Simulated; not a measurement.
# ReBPt: one candidate of a structure search, part 3 of 3

The task: take a trial cell of ReBPt to zero force and stress.

DFT PBE, scalar-relativistic, plane waves, PAW. The steps go on from the part before.

### 4 Spin check on a coarse mesh

File input.yaml:

```yaml
crystal:
  lattice:
    - [2.956812863, 0.0, 0.0]
    - [0.0, 2.956812863, 0.0]
    - [0.0, 0.0, 5.2185109199]
  atoms:
    - { symbol: Re, position: [0.5, 0.5, 0.0], spin: 1.0 }
    - { symbol: B, position: [0.0, 0.0, 0.0] }
    - { symbol: Pt, position: [0.5, 0.5, 0.5] }
basis:
  ecutwfc: 420
kpoints:
  mp_grid: { grid: [6, 6, 4] }
hamiltonian:
  xc: pbe
scf:
  occupations: { method: gaussian, width: 0.1 }
  lower_state_search: "off"
output:
  forces: true
  stress: true
  eigenvalues: true
  populations: true
magnetization:
  spin_polarized: true
```

The run is started by

```sh
$ dft run input.yaml --threads 1 --pin off --max-ram 2560MiB --backend cpu --events-out ev --progress --plain --runs-dir out
```

The log of the run (excerpt; [...] marks lines left out):

```text
[...]
SCF converged after 14 iterations
Magnetization: -0.0000 μB (18.0000 up, 18.0000 down)
Absolute magnetization: 0.0000 μB (∫|ρ↑−ρ↓|, with the PAW one-centre terms)
Spin contamination: 0.0000 ħ² per cell (⟨S²⟩ above its minimum at these occupations)
[...]
       -0.480881       0.000000       0.000000
        0.000000      -0.480881       0.000000
        0.000000       0.000000      -0.442057
  P = ⅓ Tr σ = -0.4679 GPa (-4.679 kbar)
--- Band table (eV; the first three rows and the last of 60) ---
[... band rows left out ...]
[...]
--- Löwdin populations: 3 sites ---
  site symbol       q [e]    m [muB]
     0     Re     14.3461    -0.0000
     1      B      3.7130     0.0000
     2     Pt     17.8041    -0.0000
  spilling = 0.003803 (of n_electrons = 36.000000)
```

Run time: 5.5 s. Hardware: 1 thread of Arm Neoverse V1, shared host; peak memory 0.33 GiB.

By site:

```csv
atom,Löwdin electrons
Re1,14.35
B2,3.71
Pt3,17.80
```

The same cell is solved with trial moments on Re. The largest site moment that stays is 0.00 μB and the cell's total 0.00 μB. The workflow keeps spin only above 0.25 μB on a site, so the next run goes without spin.

### 5 Final relaxation

The end of the coarse run is made exact in the group found at a tolerance of 0.06 Å and reduced to its primitive cell.

File input.yaml:

```yaml
crystal:
  lattice:
    - [2.956812863, 0.0, 0.0]
    - [0.0, 2.956812863, 0.0]
    - [0.0, 0.0, 5.2185109199]
  atoms:
    - { symbol: Re, position: [0.5, 0.5, 0.0] }
    - { symbol: B, position: [0.0, 0.0, 0.0] }
    - { symbol: Pt, position: [0.5, 0.5, 0.5] }
basis:
  ecutwfc: 420
kpoints:
  mp_grid: { grid: [16, 16, 10] }
hamiltonian:
  xc: pbe
scf:
  occupations: { method: gaussian, width: 0.1 }
output:
  forces: true
  stress: true
  eigenvalues: true
  write_density: true
  write_potential: true
  elf: true
  volumetric_format: npy
relax:
  adjacent_minimum: "off"
  f_tol: 0.01
  max_steps: 80
  cell: { stress_tol: 0.05 }
```

The run is started by

```sh
$ dft run input.yaml --threads 1 --pin off --max-ram 2560MiB --backend cpu --events-out ev --progress --plain --runs-dir out
```

The log of the run (excerpt; [...] marks lines left out):

```text
Warning: RAYON_NUM_THREADS=1 ignored (pool sized by the plan → 1); use --threads N
[...]
[... 5 set-up lines as earlier in the session ...]
[...]
Crystal: 3 atoms, lattice volume = 45.624 Å³
[...]
--- Relaxed structure (4 steps of the walk, 4 accepted, 1 SCFs on fresh bases) ---
  F+E_penalty+E_count = -23545.20275458 eV   max|allowed force component| = 3.386e-29 eV/Å   (the final SCF, on the basis selected at the relaxed cell)
  cell:  # Å, volume = 45.6925 Å³
    - [2.9515310130039185, 0.0, 0.0]
    - [0.0, 2.9515310130039185, 0.0]
    - [0.0, 0.0, 5.2450584166410605]
  atoms:
    - { symbol: Re, position: [0.5, 0.5, 0.0] }
    - { symbol: B, position: [1.675029757020024e-36, 4.240581663341833e-37, 0.0] }
    - { symbol: Pt, position: [0.5, 0.5, 0.5] }
```

Run time: 68 s. Hardware: 1 thread of Arm Neoverse V1, shared host; peak memory 0.51 GiB.

The steps of the relaxation:

```
step  energy from step 1 (eV/cell)  largest force component (eV/Å)  pressure (GPa)  volume (Å³)
   1                        0.0000                          0.0000            0.06        45.62
   2                       -0.0010                          0.0000           -0.59        45.85
   3                       -0.0015                          0.0000            0.34        45.62
   4                       -0.0015                          0.0000            0.00        45.69
   5                       -0.0016                          0.0000            0.00        45.69
```

Step 1 is the start. Step 5 repeats the geometry before it on a plane-wave basis chosen anew for that cell, so its energy need not be comparable with the rows above.

|  | before | after | change |
| --- | --- | --- | --- |
| a (Å) | 2.957 | 2.952 | -0.2 % |
| b (Å) | 2.957 | 2.952 | -0.2 % |
| c (Å) | 5.219 | 5.245 | +0.5 % |
| volume (Å³/atom) | 15.21 | 15.23 | +0.1 % |
| shortest distance (Å) | 2.091 | 2.087 | -0.2 % |
| space group (0.01 Å) | P4/mmm | P4/mmm | same |

The run keeps the 16 symmetry operations of the start, so it could not have lowered the symmetry.

Density in a lattice plane of the grid's cell (edges 2.95 and 5.25 Å, at 0.500 of the third edge), which holds Re and Pt.

Ten even steps from ' ' (0.12 e/Å³) to '@' (11.42 e/Å³):
```
        ::==++++++==::      
        ..::--==--::..      
            ......          
                            
                            
                            
          ..........        
        ..--==++==--..      
      ..--++%%%%%%++--..    
      ..--**@@@@@@**--..    
      ..--++%%%%%%++--..    
        ..--==++==--..      
          ..........        
                            
                            
                            
            ......          
        ..::--==--::..      
        ::==++++++==::      
      ..::++++++++++::..    
```
Columns run along the first of these edges and rows up along the second, over one cell in 14 and 20 even steps from the bottom left corner. Atoms in the plane (fractional): Re at (0.50, 0.00), Pt at (0.50, 0.50).

ELF in the same plane.

Values, 12 rows by 6 columns:
```
0.45 0.22 0.64 0.70 0.64 0.22
0.32 0.22 0.30 0.46 0.30 0.22
0.16 0.22 0.34 0.36 0.34 0.22
0.15 0.23 0.33 0.36 0.33 0.23
0.25 0.29 0.59 0.64 0.59 0.29
0.29 0.31 0.63 0.68 0.63 0.31
0.25 0.29 0.59 0.64 0.59 0.29
0.15 0.23 0.33 0.36 0.33 0.23
0.16 0.22 0.34 0.36 0.34 0.22
0.32 0.22 0.30 0.46 0.30 0.22
0.45 0.22 0.64 0.70 0.64 0.22
0.47 0.26 0.74 0.35 0.74 0.26
```
Columns run along the first of these edges and rows up along the second, over one cell in 6 and 12 even steps from the bottom left corner. Atoms in the plane (fractional): Re at (0.50, 0.00), Pt at (0.50, 0.50).

Both are smooth fields of the valence electrons: close to the nuclei they are not physical.

The highest ELF values outside the cores: 0.77 beside B, off the lines to its neighbours, 0.8 Å from B.

### 6 Results

This closing draws on all 3 parts. Changes of volume or cell count from the first structure of part 1.

| quantity | value |
| --- | --- |
| symmetry at the end (tolerance 0.05 Å) | space group P4/mmm (No. 123) |
| conventional cell | a = 2.952 Å, b = 2.952 Å, c = 5.245 Å, α = 90.00°, β = 90.00°, γ = 90.00° |
| volume | 15.23 Å³/atom |
| energy over the elements | +0.60 eV/atom |
| gap on the mesh | none (metal) |

The space group P4/mmm (No. 123) is kept, and the volume per atom grows by 21.9 % from the first guess. With a positive formation energy it can't be a ground state. No finished test with a distortion of lower symmetry is shown, so the end may be a saddle point. Spin-orbit coupling is left out for Pt, Re. Other magnetic orders were not searched.
